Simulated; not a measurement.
**TePt: a line through an energy map**

One line of a two-coordinate grid on TePt (R-3m, No. 166; 4 atoms in the cell): volume per atom is varied, at c/a of the conventional cell = 5.315.

The COD entry's cell or inner coordinates are ideal or old and differ from later refinements, so a difference from it is no clean test against experiment.

Program: an electronic-structure code. Level of theory: DFT PBEsol, scalar-relativistic, plane waves, PAW. These are calculated values, not measurements.

1 further run of the same task is left out (set aside as unsound or not needed).

### Step 1. The system as given

Symmetry: R-3m, No. 166, trigonal system. The conventional cell has a = 3.964 Å, b = 3.964 Å, c = 19.834 Å, α = 90.00°, β = 90.00°, γ = 120.00°. Te (site symmetry 3m) has 3 Pt at 2.60 Å as nearest neighbours. Around Pt (site symmetry 3m) lie 3 Te at 2.60 Å and 3 Pt at 2.71 Å.

As a file:

```
CELL_PARAMETERS angstrom
1.98182 1.14421 6.61146
-1.98182 1.14421 6.61146
0.00000 -2.28841 6.61146
ATOMIC_POSITIONS crystal
Te 0.59847 0.59847 0.59847
Te 0.40153 0.40153 0.40153
Pt 0.86982 0.86982 0.86982
Pt 0.13018 0.13018 0.13018
```

This cell was relaxed beforehand with the same method: volume 22.49 Å³/atom, gap on the mesh none (metal).

### Step 2. Plan of the line

The energy is mapped over volume and the cell's shape.

First coordinate, volume per atom: 5 values from 20.69 to 24.29 Å³. Second coordinate, c/a of the conventional cell: 5 values from 4.436 to 5.645.

Nothing else is relaxed (fractional coordinates fixed). Energies count from the relaxed crystal. Points are written as (first, second).

### Step 3. Grid point (20.69 Å³, 5.315)

input.yaml

```yaml
crystal:
  lattice:
    - [1.8891345712, 1.0906923532, 6.6939594396]
    - [-1.8891345712, 1.0906923532, 6.6939594396]
    - [0.0, -2.1813847064, 6.6939594396]
  atoms:
    - { symbol: Te, position: [0.5984717212, 0.5984717212, 0.5984717212] }
    - { symbol: Te, position: [0.4015282788, 0.4015282788, 0.4015282788] }
    - { symbol: Pt, position: [0.869823868, 0.869823868, 0.869823868] }
    - { symbol: Pt, position: [0.130176132, 0.130176132, 0.130176132] }
basis:
  ecutwfc: 420
kpoints:
  mp_grid: { grid: [15, 15, 15] }
hamiltonian:
  xc: pbesol
  pseudopotentials: { kind: paw, paw: { folder: soft_1 } }
scf:
  occupations: { method: gaussian, width: 0.15 }
output:
  forces: true
  stress: true
  eigenvalues: true
```

Command:

```
> dft run input.yaml --threads 2 --pin off --max-ram 4096MiB --backend cpu --events-out ev --progress --plain --runs-dir out
```

The program printed, shortened:

```text
Warning: <dir> the record states the generating functional pbe (its physics header spells it `PBE`), which answers neither for hamiltonian.xc's functional nor for the pbesol family's — results may be inconsistent (PPs are generated against a specific XC)
[...]
Warning: RAYON_NUM_THREADS=2 ignored (pool sized by the plan → 2); use --threads N
[...]
Pseudopotentials: kind: paw
Pseudopotential: Te, paw, valence charge 16, recommended cutoff 420 eV (normal), <dir>
Pseudopotential: Pt, paw, valence charge 18, recommended cutoff 420 eV (normal), <dir>
Functional definition: PBEsol
[...]
Crystal: 4 atoms, lattice volume = 82.756 Å³
Basis set: ecut = 420 eV, 1649 PW (Γ), FFT grids on a1−a3, a2−a3, a3, exchange–correlation on 54×54×96 points (8 copies of the dense FFT grid, shifted against one another)
Bands: 41, of which v1, the nominal top of the filled ones, is band 34 counted from 1 (33 counted from 0)
Symmetry: 12 space group operations
Space group: R-3m (ITA 166), of the structure as read, at distance tolerance 4.4e-5 Å
k-points: 344 of 3375
[...]
SCF iter   1: F=—  HF=-38576.351998 eV  |F-HF|=—  |Δ(HF+E_count)|=         —  Δρ=8.08e-2  dr2=7.25e0  ethr=3.10e-3  ⟨swp⟩=8.1  Hψ=60798  notcnv=0  defer=2
[...]
SCF iter   9: F=-38574.937088 eV  HF=-38574.937088 eV  |F-HF|=1.82e-9  |Δ(HF+E_count)|=   6.52e-8  Δρ=3.58e-6  dr2=1.15e-8  ethr=1.47e-10  ⟨swp⟩=11.4  Hψ=63882  notcnv=0
[...]
SCF converged after 9 iterations
Free energy (F): -38574.937088 eV
[...]
E sigma→0 (E₀):  -38574.927842 eV
Entropy (-TS):   -0.018492 eV (-4.623 meV/atom)
Fermi energy:    16.414877 eV
[...]
--- Forces (eV/Å), atoms counted from 1 ---
  atom   1  Te    -0.00000000    -0.00000000     1.32702491
  atom   2  Te     0.00000000     0.00000000    -1.32702491
  atom   3  Pt     0.00000000    -0.00000000    -0.09109110
  atom   4  Pt     0.00000000     0.00000000     0.09109110
[...]
--- Stress (GPa, compression-positive) ---
       18.136140       0.000000       0.000000
        0.000000      18.136140      -0.000000
       -0.000000      -0.000000      11.022922
  P = ⅓ Tr σ = 15.7651 GPa (157.651 kbar)
--- Band table (eV; the first three rows and the last of 344) ---
[...]
```

It took 56 s on 2 threads of Arm Neoverse N1, shared host; peak memory 0.93 GiB.

Energy on the map's scale: 100 meV/atom.

### Step 4. The run at (21.59 Å³, 5.315)

input.yaml, as its differences from that of step 3:

```diff
@@ -2,5 +2,5 @@
   lattice:
-    - [1.8891345712, 1.0906923532, 6.6939594396]
-    - [-1.8891345712, 1.0906923532, 6.6939594396]
-    - [0.0, -2.1813847064, 6.6939594396]
+    - [1.9161400041, 1.1062839472, 6.7896504906]
+    - [-1.9161400041, 1.1062839472, 6.7896504906]
+    - [0.0, -2.2125678943, 6.7896504906]
   atoms:
```

Command:

```
> dft run input.yaml --threads 2 --pin off --max-ram 4096MiB --backend cpu --events-out ev --progress --plain --runs-dir out
```

The program printed, shortened:

```text
Warning: <dir> the record states the generating functional pbe (its physics header spells it `PBE`), which answers neither for hamiltonian.xc's functional nor for the pbesol family's — results may be inconsistent (PPs are generated against a specific XC)
[...]
Warning: RAYON_NUM_THREADS=2 ignored (pool sized by the plan → 2); use --threads N
[...]
[... 4 set-up lines as earlier in the session ...]
[...]
Crystal: 4 atoms, lattice volume = 86.356 Å³
Basis set: ecut = 420 eV, 1673 PW (Γ), FFT grids on a1−a3, a2−a3, a3, exchange–correlation on 54×54×96 points (8 copies of the dense FFT grid, shifted against one another)
Bands: 41, of which v1, the nominal top of the filled ones, is band 34 counted from 1 (33 counted from 0)
[... 2 set-up lines as earlier in the session ...]
k-points: 344 of 3375
[...]
SCF iter   1: F=—  HF=-38576.650413 eV  |F-HF|=—  |Δ(HF+E_count)|=         —  Δρ=8.01e-2  dr2=7.55e0  ethr=3.10e-3  ⟨swp⟩=8.0  Hψ=60446  notcnv=0  defer=1
[...]
SCF iter   9: F=-38575.197965 eV  HF=-38575.197965 eV  |F-HF|=1.80e-9  |Δ(HF+E_count)|=   8.47e-8  Δρ=3.43e-6  dr2=1.01e-8  ethr=1.47e-10  ⟨swp⟩=11.5  Hψ=63743  notcnv=0
[...]
SCF converged after 9 iterations
Free energy (F): -38575.197965 eV
[...]
E sigma→0 (E₀):  -38575.188089 eV
Entropy (-TS):   -0.019753 eV (-4.938 meV/atom)
Fermi energy:    15.455647 eV
[...]
--- Forces (eV/Å), atoms counted from 1 ---
  atom   1  Te     0.00000000     0.00000000     0.63696980
  atom   2  Te     0.00000000    -0.00000000    -0.63696980
  atom   3  Pt     0.00000000    -0.00000000    -0.07338179
  atom   4  Pt     0.00000000     0.00000000     0.07338179
[...]
--- Stress (GPa, compression-positive) ---
        9.424672       0.000000       0.000000
        0.000000       9.424672      -0.000000
       -0.000000      -0.000000       4.475958
  P = ⅓ Tr σ = 7.7751 GPa (77.751 kbar)
--- Band table (eV; the first three rows and the last of 344) ---
[...]
```

Wall time 60 s (2 threads of Arm Neoverse N1, shared host); peak memory 0.95 GiB.

Energy on the map's scale: 34 meV/atom.

### Step 5. Point (22.49 Å³, 5.315)

input.yaml, as its differences from that of step 4:

```diff
@@ -2,5 +2,5 @@
   lattice:
-    - [1.9161400041, 1.1062839472, 6.7896504906]
-    - [-1.9161400041, 1.1062839472, 6.7896504906]
-    - [0.0, -2.2125678943, 6.7896504906]
+    - [1.9423866174, 1.1214374364, 6.88265274]
+    - [-1.9423866174, 1.1214374364, 6.88265274]
+    - [0.0, -2.2428748728, 6.88265274]
   atoms:
```

Command:

```
> dft run input.yaml --threads 2 --pin off --max-ram 4096MiB --backend cpu --events-out ev --progress --plain --runs-dir out
```

The program printed, shortened:

```text
Warning: <dir> the record states the generating functional pbe (its physics header spells it `PBE`), which answers neither for hamiltonian.xc's functional nor for the pbesol family's — results may be inconsistent (PPs are generated against a specific XC)
[...]
Warning: RAYON_NUM_THREADS=2 ignored (pool sized by the plan → 2); use --threads N
[...]
[... 4 set-up lines as earlier in the session ...]
[...]
Crystal: 4 atoms, lattice volume = 89.953 Å³
Basis set: ecut = 420 eV, 1763 PW (Γ), FFT grids on a1−a3, a2−a3, a3, exchange–correlation on 54×54×100 points (8 copies of the dense FFT grid, shifted against one another)
Bands: 41, of which v1, the nominal top of the filled ones, is band 34 counted from 1 (33 counted from 0)
[... 1 set-up line as earlier in the session ...]
Space group: R-3m (ITA 166), of the structure as read, at distance tolerance 4.5e-5 Å
k-points: 344 of 3375
[...]
SCF iter   1: F=—  HF=-38576.783177 eV  |F-HF|=—  |Δ(HF+E_count)|=         —  Δρ=7.94e-2  dr2=7.84e0  ethr=3.10e-3  ⟨swp⟩=7.9  Hψ=60056  notcnv=0  defer=1
[...]
SCF iter   9: F=-38575.299266 eV  HF=-38575.299266 eV  |F-HF|=1.38e-10  |Δ(HF+E_count)|=   9.45e-8  Δρ=3.46e-6  dr2=1.19e-8  ethr=1.47e-10  ⟨swp⟩=11.6  Hψ=63031  notcnv=0
[...]
SCF converged after 9 iterations
Free energy (F): -38575.299266 eV
[...]
E sigma→0 (E₀):  -38575.288745 eV
Entropy (-TS):   -0.021042 eV (-5.261 meV/atom)
Fermi energy:    14.574343 eV
[...]
--- Forces (eV/Å), atoms counted from 1 ---
  atom   1  Te     0.00000000     0.00000000     0.06431839
  atom   2  Te     0.00000000    -0.00000000    -0.06431839
  atom   3  Pt     0.00000000     0.00000000    -0.05012800
  atom   4  Pt     0.00000000    -0.00000000     0.05012800
[...]
--- Stress (GPa, compression-positive) ---
        2.568833      -0.000000       0.000000
        0.000000       2.568833       0.000000
        0.000000       0.000000      -0.641619
  P = ⅓ Tr σ = 1.4987 GPa (14.987 kbar)
--- Band table (eV; the first three rows and the last of 344) ---
[...]
```

Wall time 62 s (2 threads of Arm Neoverse N1, shared host); peak memory 0.97 GiB.

That is 9 meV/atom from the zero.

### Step 6. Point (23.39 Å³, 5.315)

input.yaml, as its differences from that of step 5:

```diff
@@ -2,5 +2,5 @@
   lattice:
-    - [1.9423866174, 1.1214374364, 6.88265274]
-    - [-1.9423866174, 1.1214374364, 6.88265274]
-    - [0.0, -2.2428748728, 6.88265274]
+    - [1.9679501397, 1.1361965429, 6.973234525]
+    - [-1.9679501397, 1.1361965429, 6.973234525]
+    - [0.0, -2.2723930858, 6.973234525]
   atoms:
```

Command:

```
> dft run input.yaml --threads 2 --pin off --max-ram 4096MiB --backend cpu --events-out ev --progress --plain --runs-dir out
```

The program printed, shortened:

```text
Warning: <dir> the record states the generating functional pbe (its physics header spells it `PBE`), which answers neither for hamiltonian.xc's functional nor for the pbesol family's — results may be inconsistent (PPs are generated against a specific XC)
[...]
Warning: RAYON_NUM_THREADS=2 ignored (pool sized by the plan → 2); use --threads N
[...]
[... 4 set-up lines as earlier in the session ...]
[...]
Crystal: 4 atoms, lattice volume = 93.552 Å³
Basis set: ecut = 420 eV, 1823 PW (Γ), FFT grids on a1−a3, a2−a3, a3, exchange–correlation on 54×54×100 points (8 copies of the dense FFT grid, shifted against one another)
Bands: 41, of which v1, the nominal top of the filled ones, is band 34 counted from 1 (33 counted from 0)
[... 2 set-up lines as earlier in the session ...]
k-points: 344 of 3375
[...]
SCF iter   1: F=—  HF=-38576.785072 eV  |F-HF|=—  |Δ(HF+E_count)|=         —  Δρ=7.87e-2  dr2=8.12e0  ethr=3.10e-3  ⟨swp⟩=8.2  Hψ=60485  notcnv=0
[...]
SCF iter   8: F=-38575.275322 eV  HF=-38575.275322 eV  |F-HF|=6.66e-9  |Δ(HF+E_count)|=   1.30e-7  Δρ=5.24e-6  dr2=2.60e-8  ethr=1.47e-10  ⟨swp⟩=12.1  Hψ=64002  notcnv=0
[...]
SCF converged after 8 iterations
Free energy (F): -38575.275322 eV
[...]
E sigma→0 (E₀):  -38575.264142 eV
Entropy (-TS):   -0.022359 eV (-5.590 meV/atom)
Fermi energy:    13.761288 eV
[...]
--- Forces (eV/Å), atoms counted from 1 ---
  atom   1  Te     0.00000000    -0.00000000    -0.41243828
  atom   2  Te     0.00000000     0.00000000     0.41243828
  atom   3  Pt     0.00000000    -0.00000000    -0.02235538
  atom   4  Pt     0.00000000     0.00000000     0.02235538
[...]
--- Stress (GPa, compression-positive) ---
       -2.827649       0.000000       0.000000
        0.000000      -2.827649       0.000000
        0.000000       0.000000      -4.640893
  P = ⅓ Tr σ = -3.4321 GPa (-34.321 kbar)
--- Band table (eV; the first three rows and the last of 344) ---
[...]
```

Run time: 64 s. Hardware: 2 threads of Arm Neoverse N1, shared host; peak memory 1 GiB.

Energy on the map's scale: 15 meV/atom.

### Step 7. Point (24.29 Å³, 5.315)

input.yaml, as its differences from that of step 6:

```diff
@@ -2,5 +2,5 @@
   lattice:
-    - [1.9679501397, 1.1361965429, 6.973234525]
-    - [-1.9679501397, 1.1361965429, 6.973234525]
-    - [0.0, -2.2723930858, 6.973234525]
+    - [1.9928488182, 1.1505718016, 7.0614605023]
+    - [-1.9928488182, 1.1505718016, 7.0614605023]
+    - [0.0, -2.3011436032, 7.0614605023]
   atoms:
```

Command:

```
> dft run input.yaml --threads 2 --pin off --max-ram 4096MiB --backend cpu --events-out ev --progress --plain --runs-dir out
```

The program printed, shortened:

```text
Warning: <dir> the record states the generating functional pbe (its physics header spells it `PBE`), which answers neither for hamiltonian.xc's functional nor for the pbesol family's — results may be inconsistent (PPs are generated against a specific XC)
[...]
Warning: RAYON_NUM_THREADS=2 ignored (pool sized by the plan → 2); use --threads N
[...]
[... 4 set-up lines as earlier in the session ...]
[...]
Crystal: 4 atoms, lattice volume = 97.148 Å³
Basis set: ecut = 420 eV, 1943 PW (Γ), FFT grids on a1−a3, a2−a3, a3, exchange–correlation on 54×54×100 points (8 copies of the dense FFT grid, shifted against one another)
Bands: 41, of which v1, the nominal top of the filled ones, is band 34 counted from 1 (33 counted from 0)
[... 1 set-up line as earlier in the session ...]
Space group: R-3m (ITA 166), of the structure as read, at distance tolerance 4.6e-5 Å
k-points: 344 of 3375
[...]
SCF iter   1: F=—  HF=-38576.684145 eV  |F-HF|=—  |Δ(HF+E_count)|=         —  Δρ=7.79e-2  dr2=8.40e0  ethr=3.10e-3  ⟨swp⟩=8.1  Hψ=60219  notcnv=0
[...]
SCF iter   8: F=-38575.153211 eV  HF=-38575.153211 eV  |F-HF|=9.10e-9  |Δ(HF+E_count)|=   1.33e-7  Δρ=5.18e-6  dr2=2.69e-8  ethr=1.47e-10  ⟨swp⟩=12.5  Hψ=64910  notcnv=0
[...]
SCF converged after 8 iterations
Free energy (F): -38575.153211 eV
[...]
E sigma→0 (E₀):  -38575.141343 eV
Entropy (-TS):   -0.023737 eV (-5.934 meV/atom)
Fermi energy:    13.009670 eV
[...]
--- Forces (eV/Å), atoms counted from 1 ---
  atom   1  Te     0.00000000     0.00000000    -0.80935521
  atom   2  Te    -0.00000000    -0.00000000     0.80935521
  atom   3  Pt     0.00000000     0.00000000     0.00884217
  atom   4  Pt     0.00000000    -0.00000000    -0.00884217
[...]
--- Stress (GPa, compression-positive) ---
       -7.060700       0.000000       0.000000
        0.000000      -7.060700       0.000000
       -0.000000       0.000000      -7.752473
  P = ⅓ Tr σ = -7.2913 GPa (-72.913 kbar)
--- Band table (eV; the first three rows and the last of 344) ---
[...]
```

Run time: 67 s. Hardware: 2 threads of Arm Neoverse N1, shared host; peak memory 1 GiB.

On the map this point reads 46 meV/atom.

### Step 8. The line in numbers

```
volume per atom (Å³)  step  energy (meV/atom)  slope (meV/atom per Å³)  pressure (GPa)  largest force on an atom (eV/Å)
               20.69     3                100                      −98            15.8                             1.33
               21.59     4                 34                      −49             7.8                             0.64
               22.49     5                  9                       −9             1.5                             0.06
               23.39     6                 15                       21            −3.4                             0.41
               24.29     7                 46                       46            −7.3                             0.81
```

Energies count from the relaxed crystal. Slopes come from the forces (and the stress, where the cell changes), not from differences of energies.

**Reading.** Along the line the energy is lowest at 22.49 Å³, 9 meV/atom from the zero. A fit to energies and slopes at the lowest point and its two neighbours puts the minimum at 22.740 Å³, with a curvature of about 36 meV/atom per (Å³)². V·d²E/dV² there is about 130 GPa, a bulk modulus under this line's constraint. The highest point computed, at 20.69 Å³, lies 91 meV/atom above the lowest. This is one cut through a surface in two coordinates; the map's lowest point lies off it. With the other coordinates free, the energies away from the reference would be the same or lower. The runs treat Pt, Te without spin-orbit coupling.
